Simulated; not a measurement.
# ScRu2: properties of a relaxed candidate

Aim: for this structure of ScRu2, see whether it has a gap, which orbitals make up the states near it and how charge is shared and see how the gap depends on the functional.

Computed with an electronic-structure code (DFT PBE, scalar-relativistic, plane waves, PAW, unless a step names another level, unless a step's input says otherwise).

### 1 The system as given

Symmetry: P6_3/mmc, No. 194, hexagonal system. The conventional cell has a = 5.131 Å, b = 5.131 Å, c = 8.624 Å, α = 90.00°, β = 90.00°, γ = 120.00°. Sc (site symmetry 3m) has 12 Ru at 3.01 to 3.09 Å and 4 Sc at 3.14 to 3.19 Å as nearest neighbours. Ru (site symmetry mm2) is surrounded by 6 Ru at 2.48 to 2.65 Å. Around Ru (site symmetry -3m) lie 6 Ru at 2.64 Å and 6 Sc at 3.02 Å.

As a file:

```
CELL_PARAMETERS angstrom
5.13148 0.00000 0.00000
-2.56574 4.44399 0.00000
0.00000 0.00000 8.62411
ATOMIC_POSITIONS crystal
Sc 0.33333 0.66667 0.43207
Sc 0.66667 0.33333 0.56793
Sc 0.66667 0.33333 0.93207
Sc 0.33333 0.66667 0.06793
Ru 0.17199 0.34399 0.75000
Ru 0.17199 0.82801 0.75000
Ru 0.34399 0.17199 0.25000
Ru 0.82801 0.65601 0.25000
Ru 0.65601 0.82801 0.75000
Ru 0.00000 0.00000 0.00000
Ru 0.82801 0.17199 0.25000
Ru 0.00000 0.00000 0.50000
```

At a tolerance of 0.05 Å it has space group P6_3/mmc (No. 194); it has 16.39 Å³/atom, an uncorrected energy of -0.37 eV/atom over the elements.

### 2 Electronic structure at the relaxed geometry

input.yaml

```yaml
crystal:
  lattice:
    - [5.1314821067, 0.0, 0.0]
    - [-2.5657410533, 4.4439938635, 0.0]
    - [0.0, 0.0, 8.6241052494]
  atoms:
    - { symbol: Sc, position: [0.3333333333, 0.6666666667, 0.4320746639] }
    - { symbol: Sc, position: [0.6666666667, 0.3333333333, 0.5679253361] }
    - { symbol: Sc, position: [0.6666666667, 0.3333333333, 0.9320746639] }
    - { symbol: Sc, position: [0.3333333333, 0.6666666667, 0.0679253361] }
    - { symbol: Ru, position: [0.1719947194, 0.3439894388, 0.75] }
    - { symbol: Ru, position: [0.1719947194, 0.8280052806, 0.75] }
    - { symbol: Ru, position: [0.3439894388, 0.1719947194, 0.25] }
    - { symbol: Ru, position: [0.8280052806, 0.6560105612, 0.25] }
    - { symbol: Ru, position: [0.6560105612, 0.8280052806, 0.75] }
    - { symbol: Ru, position: [0.0, 0.0, 0.0] }
    - { symbol: Ru, position: [0.8280052806, 0.1719947194, 0.25] }
    - { symbol: Ru, position: [0.0, 0.0, 0.5] }
basis:
  ecutwfc: 420
kpoints:
  mp_grid: { grid: [12, 12, 6] }
  band_path:
    path:
      - [[0.0, 0.0, 0.0], [0.5, 0.0, 0.0], [0.33333333, 0.33333333, 0.0], [0.0, 0.0, 0.0], [0.0, 0.0, 0.5], [0.5, 0.0, 0.5], [0.33333333, 0.33333333, 0.5], [0.0, 0.0, 0.5]]
      - [[0.5, 0.0, 0.5], [0.5, 0.0, 0.0]]
      - [[0.33333333, 0.33333333, 0.5], [0.33333333, 0.33333333, 0.0]]
    npoints: 10
hamiltonian:
  xc: pbe
scf:
  occupations: { method: gaussian, width: 0.1 }
  n_extra_bands: 30
output:
  forces: true
  stress: true
  eigenvalues: true
  populations: true
  dos: { projected: true, de: 0.02, nscf_kmesh: { grid: [15, 15, 8] } }
  bader: false
  write_density: true
  write_potential: true
  elf: true
  volumetric_format: npy
```

Command:

```
$ dft run input.yaml --threads 1 --pin off --max-ram 2560MiB --backend cpu --events-out ev --progress --plain --runs-dir out
```

The program printed:

```text
Warning: RAYON_NUM_THREADS=1 ignored (pool sized by the plan → 1); use --threads N
scf.n_extra_bands = 30 over 86 filled bands (N_el = 172.0): the run solves 116 bands
Engine: dft, x86_64-unknown-linux-gnu
Pseudopotentials: kind: paw
Pseudopotential: Sc, paw, valence charge 11, recommended cutoff 420 eV (normal), Sc.paw
Pseudopotential: Ru, paw, valence charge 16, recommended cutoff 420 eV (normal), Ru.paw
Functional definition: PBE
  parameter kappa = 0.804
  parameter beta = 0.06672455060314922
  exchange = pbe_x(kappa = kappa, mu = beta*pi^2/3)
  correlation = pbe_c(beta = beta)
Crystal: 12 atoms, lattice volume = 196.666 Å³
Basis set: ecut = 420 eV, 3863 PW (Γ), exchange–correlation on 72×72×120 points (8 copies of the dense FFT grid, shifted against one another)
Bands: 116, of which v1, the nominal top of the filled ones, is band 86 counted from 1 (85 counted from 0)
Symmetry: 24 space group operations
Space group: P63/mmc (ITA 194), of the structure as read, at distance tolerance 5.8e-5 Å
k-points: 76 of 864
Non-local potential: Sc, projectors of the file, l = 0: 3, l = 1: 2, l = 2: 3, l = 3: 1
Non-local potential: Ru, projectors of the file, l = 0: 3, l = 1: 2, l = 2: 2, l = 3: 1
PAW form: soft (Blöchl's): semilocal exchange-correlation on the pseudo side does not see the compensation charge
PAW one-centre angular grid: Sc, 590 points (default); XC on 64 Gauss nodes
PAW one-centre angular grid: Ru, 590 points (default); XC on 64 Gauss nodes
Initial density: superposition of atomic densities (neutral atoms: chi_scale 0, normalization atom), corrected by the library's trained network
Initial wavefunctions: pseudopotential atomic-orbital guess
Functional: x = pbe(κ = 0.804, μ = 0.2195149727645171), c = pbe(β = 0.06672455060314922)
SCF iter   1: F=—  HF=-55577.290724 eV  |F-HF|=—  |Δ(HF+E_count)|=         —  Δρ=7.51e-3  dr2=1.65e-1  ethr=1.77e-3  ⟨swp⟩=4.8  Hψ=25927  notcnv=0  defer=11
preconditioner: auto → Kerker (q_TF=auto, 2.668 Å⁻¹)  [metal: Δε(μ)=0.005 eV  Ē_g=5.037 eV  σ=0.100 eV  W_gap=0.03  n_scr=66 (ndim 8)  ℏωp=23.1 eV  f_vac=0.000  D(μ)=14.47/eV (n_scr^D=148)]
SCF iter   2: F=—  HF=-55577.288808 eV  |F-HF|=—  |Δ(HF+E_count)|=   1.92e-3  Δρ=3.75e-3  dr2=4.55e-2  ethr=9.56e-5  ⟨swp⟩=1.0  Hψ=10184  notcnv=0  defer=11
SCF iter   3: F=—  HF=-55577.285343 eV  |F-HF|=—  |Δ(HF+E_count)|=   3.47e-3  Δρ=5.60e-4  dr2=9.71e-4  ethr=2.65e-5  ⟨swp⟩=2.0  Hψ=8612  notcnv=0  defer=11
SCF iter   4: F=—  HF=-55577.285144 eV  |F-HF|=—  |Δ(HF+E_count)|=   1.99e-4  Δρ=1.32e-4  dr2=4.23e-5  ethr=5.64e-7  ⟨swp⟩=2.1  Hψ=13764  notcnv=0  defer=11
SCF iter   5: F=—  HF=-55577.284908 eV  |F-HF|=—  |Δ(HF+E_count)|=   2.36e-4  Δρ=4.21e-5  dr2=3.92e-6  ethr=2.46e-8  ⟨swp⟩=2.2  Hψ=10782  notcnv=0  defer=11
SCF iter   6: F=—  HF=-55577.284907 eV  |F-HF|=—  |Δ(HF+E_count)|=   8.30e-7  Δρ=9.97e-6  dr2=3.52e-7  ethr=2.28e-9  ⟨swp⟩=2.0  Hψ=9924  notcnv=0  defer=11
SCF iter   7: F=-55577.284907 eV  HF=-55577.284907 eV  |F-HF|=1.88e-8  |Δ(HF+E_count)|=   7.44e-8  Δρ=3.58e-6  dr2=3.35e-8  ethr=5.81e-11  ⟨swp⟩=10.5  Hψ=51294  notcnv=0
SCF 1 converged in 7 iterations: F = -55577.284907 eV  dr2 = 3.35e-8
NSCF: frozen V_eff on 93 k-points
NSCF: frozen V_eff on 135 k-points
SCF converged after 7 iterations
Free energy (F): -55577.284907 eV
Harris-Foulkes:  -55577.284907 eV  (|F-HF|=1.88e-8)
Internal energy: -55577.211673 eV  (E = F + TS)
E sigma→0 (E₀):  -55577.248290 eV
Entropy (-TS):   -0.073234 eV (-6.103 meV/atom)
Fermi energy:    17.544076 eV
--- Per-component energies (eV) ---
  E_band       = -1454.622084
  E_kinetic    = 5162.531019
  E_local      = -15806.308125  (includes V_loc(G=0)·N_el)
  E_nonlocal   = 3073.580217
  E_hartree    = 5393.700618
  E_xc         = -1944.153233
  E_vxc        = -2433.416152  (∫ρ·V_xc dr)
  E_paw        = -31507.879251  (= ΣΔE_a)
  E_vpaw       = -2238.406095  (= ΣTr[D̂ρ^β])
  E_aug_tail   = -0.001409  (compensation charges beyond the density's cutoff)
  E_ewald      = -19948.681510
  E_smearing   = -0.073234  (= −TS)
  E_closure    = 0.000000  (closes the sum)
  Σ components = -55577.284907   (vs F -55577.284907, Δ=0.00e0)
--- Forces (eV/Å), atoms counted from 1 ---
  atom   1  Sc    -0.00000000    -0.00000000     0.00000386
  atom   2  Sc     0.00000000     0.00000000    -0.00000386
  atom   3  Sc     0.00000000     0.00000000     0.00000386
  atom   4  Sc    -0.00000000    -0.00000000    -0.00000386
  atom   5  Ru    -0.00000000    -0.00074803     0.00000000
  atom   6  Ru    -0.00064782     0.00037402     0.00000000
  atom   7  Ru    -0.00064782    -0.00037402     0.00000000
  atom   8  Ru     0.00000000     0.00074803    -0.00000000
  atom   9  Ru     0.00064782     0.00037402    -0.00000000
  atom  10  Ru     0.00000000     0.00000000     0.00000000
  atom  11  Ru     0.00064782    -0.00037402    -0.00000000
  atom  12  Ru     0.00000000    -0.00000000     0.00000000
  max |Σ_I F_I| component: 1.30e-18 eV/Å
--- Stress (GPa, compression-positive) ---
       -0.004330      -0.000000      -0.000000
        0.000000      -0.004330      -0.000000
       -0.000000      -0.000000      -0.007634
  P = ⅓ Tr σ = -0.0054 GPa (-0.054 kbar)
--- Band table (eV; the first three rows and the last of 76) ---
  k-point 0: bands = ["-55.1853", "-55.1737", "-55.0108", "-55.0108", "-55.0108", "-55.0108", "-54.8719", "-54.8598", "-31.7871", "-31.7723", "-31.7472", "-31.7312", "-26.0095", "-25.9341", "-25.4008", "-25.3307", "-25.3307", "-25.3138", "-25.3138", "-25.1203", "-25.1131", "-25.1131", "-24.9734", "-24.9734", "-24.8983", "-24.8318", "-24.8318", "-24.6991", "-24.6991", "-24.6936", "-24.6815", "-24.6815", "-24.6738", "-24.6738", "-24.6633", "-24.6632", "-10.4944", "-10.4814", "-10.4629", "-10.4629", "-10.4516", "-10.4516", "-10.3420", "-10.3232", "-10.3143", "-10.3143", "-10.3011", "-10.3011", "10.6093", "11.5539", "11.7612", "12.2124", "12.9330", "12.9867", "12.9867", "13.1581", "13.3025", "13.3025", "13.4968", "13.5764", "13.5764", "13.7489", "14.1305", "14.1305", "14.4577", "14.4577", "14.8340", "15.1488", "15.1488", "15.4116", "15.4116", "15.7831", "15.7831", "16.0213", "17.1093", "17.1948", "17.1948", "17.3827", "17.3827", "17.4687", "17.4687", "17.5202", "17.6135", "17.6870", "17.6870", "17.8994", "17.8994", "17.9128", "17.9128", "17.9351", "18.0860", "18.0860", "18.5013", "18.8146", "18.8146", "19.1025", "19.1025", "19.2472", "19.6435", "19.6435", "20.0810", "20.0810", "20.4029", "20.4029", "20.4262", "20.4276", "21.1031", "21.2309", "21.2309", "21.2542", "21.3635", "21.3635", "21.6696", "22.9350", "22.9350", "23.3653"]
  k-point 1: bands = ["-55.1846", "-55.1745", "-55.0108", "-55.0108", "-55.0108", "-55.0108", "-54.8711", "-54.8606", "-31.7863", "-31.7738", "-31.7456", "-31.7320", "-26.0054", "-25.9404", "-25.3855", "-25.3299", "-25.3299", "-25.3153", "-25.3153", "-25.1501", "-25.1060", "-25.1060", "-24.9886", "-24.9886", "-24.8727", "-24.8172", "-24.8172", "-24.7070", "-24.7070", "-24.7025", "-24.6793", "-24.6793", "-24.6739", "-24.6739", "-24.6633", "-24.6632", "-10.4934", "-10.4820", "-10.4622", "-10.4622", "-10.4524", "-10.4524", "-10.3409", "-10.3247", "-10.3133", "-10.3133", "-10.3019", "-10.3019", "10.6661", "11.4695", "11.7890", "12.2841", "12.7544", "13.0012", "13.0012", "13.0858", "13.2599", "13.2599", "13.5226", "13.6416", "13.6416", "13.7541", "14.1599", "14.1599", "14.3769", "14.3769", "14.9134", "14.9134", "15.1091", "15.6995", "15.6995", "15.8895", "15.8895", "16.0821", "17.0151", "17.0576", "17.0576", "17.3099", "17.3099", "17.4649", "17.4649", "17.5263", "17.6006", "17.6006", "17.6071", "17.6909", "17.8831", "17.8831", "17.9254", "17.9254", "18.2037", "18.2037", "18.6502", "18.8590", "18.8590", "19.1511", "19.1511", "19.4306", "19.6186", "19.6186", "20.0763", "20.0763", "20.3787", "20.3787", "20.4263", "20.4275", "20.5481", "21.2323", "21.2323", "21.3715", "21.3715", "21.5368", "21.7432", "22.9485", "22.9485", "23.1579"]
  k-point 2: bands = ["-55.1825", "-55.1767", "-55.0108", "-55.0108", "-55.0108", "-55.0108", "-54.8688", "-54.8628", "-31.7843", "-31.7773", "-31.7419", "-31.7343", "-25.9935", "-25.9564", "-25.3434", "-25.3274", "-25.3274", "-25.3190", "-25.3190", "-25.2136", "-25.0860", "-25.0860", "-25.0213", "-25.0213", "-24.8211", "-24.7862", "-24.7862", "-24.7286", "-24.7263", "-24.7263", "-24.6766", "-24.6766", "-24.6743", "-24.6743", "-24.6633", "-24.6633", "-10.4906", "-10.4840", "-10.4602", "-10.4602", "-10.4546", "-10.4546", "-10.3379", "-10.3285", "-10.3108", "-10.3108", "-10.3042", "-10.3042", "10.8245", "11.2793", "11.8791", "12.2883", "12.5825", "12.9222", "13.0426", "13.0426", "13.1816", "13.1816", "13.5840", "13.7326", "13.7875", "13.7875", "14.1705", "14.1705", "14.2741", "14.2741", "14.6391", "14.6391", "15.7127", "16.1265", "16.1265", "16.1436", "16.1436", "16.2409", "16.7761", "16.7761", "16.8038", "17.0172", "17.0172", "17.1659", "17.4599", "17.4599", "17.5046", "17.5046", "17.5431", "17.5898", "17.8733", "17.8733", "17.9123", "17.9123", "18.4690", "18.4690", "18.8858", "18.8858", "18.9554", "19.2470", "19.2470", "19.5368", "19.5368", "19.8897", "19.9379", "20.1129", "20.1129", "20.3095", "20.3095", "20.4266", "20.4273", "21.1178", "21.2513", "21.2513", "21.3582", "21.3582", "22.1892", "22.8232", "23.0458", "23.0458"]
  k-point 75: bands = ["-55.1216", "-55.1216", "-55.0731", "-55.0731", "-55.0109", "-55.0109", "-54.8624", "-54.8624", "-31.7683", "-31.7683", "-31.7516", "-31.7516", "-25.5996", "-25.5996", "-25.4722", "-25.4722", "-25.1858", "-25.1858", "-25.1397", "-25.1397", "-25.1333", "-25.1333", "-25.0571", "-25.0571", "-24.9155", "-24.9155", "-24.8839", "-24.8839", "-24.8114", "-24.8114", "-24.7277", "-24.7277", "-24.7252", "-24.7252", "-24.6960", "-24.6960", "-10.5023", "-10.5023", "-10.4814", "-10.4814", "-10.4248", "-10.4248", "-10.3529", "-10.3529", "-10.3022", "-10.3022", "-10.2877", "-10.2877", "12.8208", "12.8208", "13.2901", "13.2901", "13.3939", "13.3939", "13.5546", "13.5546", "14.0850", "14.0850", "14.0971", "14.0971", "14.1245", "14.1245", "14.3578", "14.3578", "14.5898", "14.5898", "14.6095", "14.6095", "14.8611", "14.8611", "14.8718", "14.8718", "15.2301", "15.2301", "15.7380", "15.7380", "15.9283", "15.9283", "16.4221", "16.4221", "16.5495", "16.5495", "16.6871", "16.6871", "16.9347", "16.9347", "17.4196", "17.4196", "17.6171", "17.6171", "18.5318", "18.5318", "18.8699", "18.8699", "19.1634", "19.1634", "19.3828", "19.3828", "19.5529", "19.5529", "19.7403", "19.7403", "20.3209", "20.3209", "20.3709", "20.3709", "20.7236", "20.7236", "21.1215", "21.1215", "21.1227", "21.1227", "21.2300", "21.2300", "22.2000", "22.2000"]
--- Löwdin populations: 12 sites ---
  site symbol       q [e]
     0     Sc     10.4840
     1     Sc     10.4840
     2     Sc     10.4840
     3     Sc     10.4840
     4     Ru     16.1304
     5     Ru     16.1304
     6     Ru     16.1304
     7     Ru     16.1304
     8     Ru     16.1304
     9     Ru     16.1282
    10     Ru     16.1304
    11     Ru     16.1282
  spilling = 0.005959 (of n_electrons = 172.000000)
```

Run time: 3.2 min. Hardware: 1 thread of Intel Xeon Platinum 8488C (Sapphire Rapids), shared host; peak memory 2 GiB.

Site by site:

| atom | Löwdin electrons |
| --- | --- |
| Sc1 | 10.48 |
| Sc2 | 10.48 |
| Sc3 | 10.48 |
| Sc4 | 10.48 |
| Ru5 | 16.13 |
| Ru6 | 16.13 |
| Ru7 | 16.13 |
| Ru8 | 16.13 |
| Ru9 | 16.13 |
| Ru10 | 16.13 |
| Ru11 | 16.13 |
| Ru12 | 16.13 |

The Löwdin counts miss 1.03 of the 172 electrons, which the atomic orbitals do not span, so they are no charges.

From bands.tsv, the levels nearest the Fermi level at the path's corners, in eV from the Fermi level:

```tsv
point	band 83	band 84	band 85	band 86	band 87	band 88	band 89	band 90
Γ	0.07	0.14	0.14	0.35	0.35	0.37	0.37	0.39
M	-0.69	-0.16	-0.03	0.07	0.14	0.16	0.28	0.42
K	-0.57	-0.57	-0.53	-0.20	-0.20	-0.11	0.77	0.77
Γ	0.07	0.14	0.14	0.35	0.35	0.37	0.37	0.39
A	-0.08	-0.08	0.02	0.02	0.34	0.34	0.34	0.34
L	-0.62	-0.62	-0.56	-0.56	-0.21	-0.21	0.25	0.25
H	-0.86	-0.86	-0.61	-0.61	-0.12	-0.12	0.07	0.07
A	-0.08	-0.08	0.02	0.02	0.34	0.34	0.34	0.34
L	-0.62	-0.62	-0.56	-0.56	-0.21	-0.21	0.25	0.25
M	-0.69	-0.16	-0.03	0.07	0.14	0.16	0.28	0.42
H	-0.86	-0.86	-0.61	-0.61	-0.12	-0.12	0.07	0.07
K	-0.57	-0.57	-0.53	-0.20	-0.20	-0.11	0.77	0.77
```

States per cell in windows of 1 eV, from dos.tsv and pdos.tsv (zero at the Fermi level):

| from | to | total | Sc 3d | Ru 5s | Ru 4d |
| --- | --- | --- | --- | --- | --- |
| -6 | -5 | 3.63 | 0.06 | 1.09 | 2.07 |
| -5 | -4 | 11.37 | 0.58 | 1.33 | 8.44 |
| -4 | -3 | 17.10 | 1.11 | 0.99 | 14.23 |
| -3 | -2 | 15.31 | 1.37 | 1.11 | 12.13 |
| -2 | -1 | 15.15 | 2.15 | 1.04 | 11.21 |
| -1 | 0 | 12.59 | 1.81 | 0.46 | 9.72 |
| 0 | 1 | 10.30 | 2.42 | 0.30 | 6.93 |
| 1 | 2 | 14.61 | 6.92 | 0.35 | 6.18 |
| 2 | 3 | 13.83 | 7.78 | 0.36 | 5.04 |
| 3 | 4 | 14.19 | 10.81 | 0.52 | 1.96 |

The solved bands begin to run out at 4.1 eV, so nothing above is shown.

Below -6 eV lie 97 or so more states.

Density in a lattice plane of the grid's cell (edges 5.13 and 8.62 Å, at 0.333 of the third edge), which holds Sc and Ru.

Ten even steps from '0' (0.10 e/Å³) to '9' (9.86 e/Å³):
```
00000000476200
00000000365200
00110000011000
03762000000000
16994000000000
03762000000000
00110000011000
00000000365200
00000000476200
00000000122000
00000000000000
00000000000000
00000000000000
00000110000011
10000221000122
00000110000011
00000000000000
00000000000000
00000000000000
00000000122000
```
Columns run along the first of these edges and rows up along the second, over one cell in 14 and 20 even steps from the bottom left corner. Atoms in the plane (fractional): Sc at (0.67, 0.57), Sc at (0.67, 0.93), Ru at (0.17, 0.75).

ELF in the same plane.

Ten even steps from ' ' (0.07) to '@' (0.75):
```
========++--  ==@@::++@@::..
====----==--  --@@++##%%....
::--++==----::  ++%%##--  --
--%%%%%%**----::        ----
++%%--++%%==--==::    --==--
--%%%%%%**----::        ----
::--++==----::  ++%%##--  --
====----==--  --@@++##%%....
========++--  ==@@::++@@::..
====----====    %%@@@@++  ::
==--::--====--    ..    ..==
==------======----::::----==
::--------::::::--====::::::
--::------==++--::==----==++
++::------**##++------==**##
--::------==++--::==----==++
::--------::::::--====::::::
==------======----::::----==
==--::--====--    ..    ..==
====----====    %%@@@@++  ::
```
Columns run along the first of these edges and rows up along the second, over one cell in 14 and 20 even steps from the bottom left corner. Atoms in the plane (fractional): Sc at (0.67, 0.57), Sc at (0.67, 0.93), Ru at (0.17, 0.75).

Both are smooth fields of the valence electrons: close to the nuclei they are not physical.

(Part 1 of 2 ends here.)
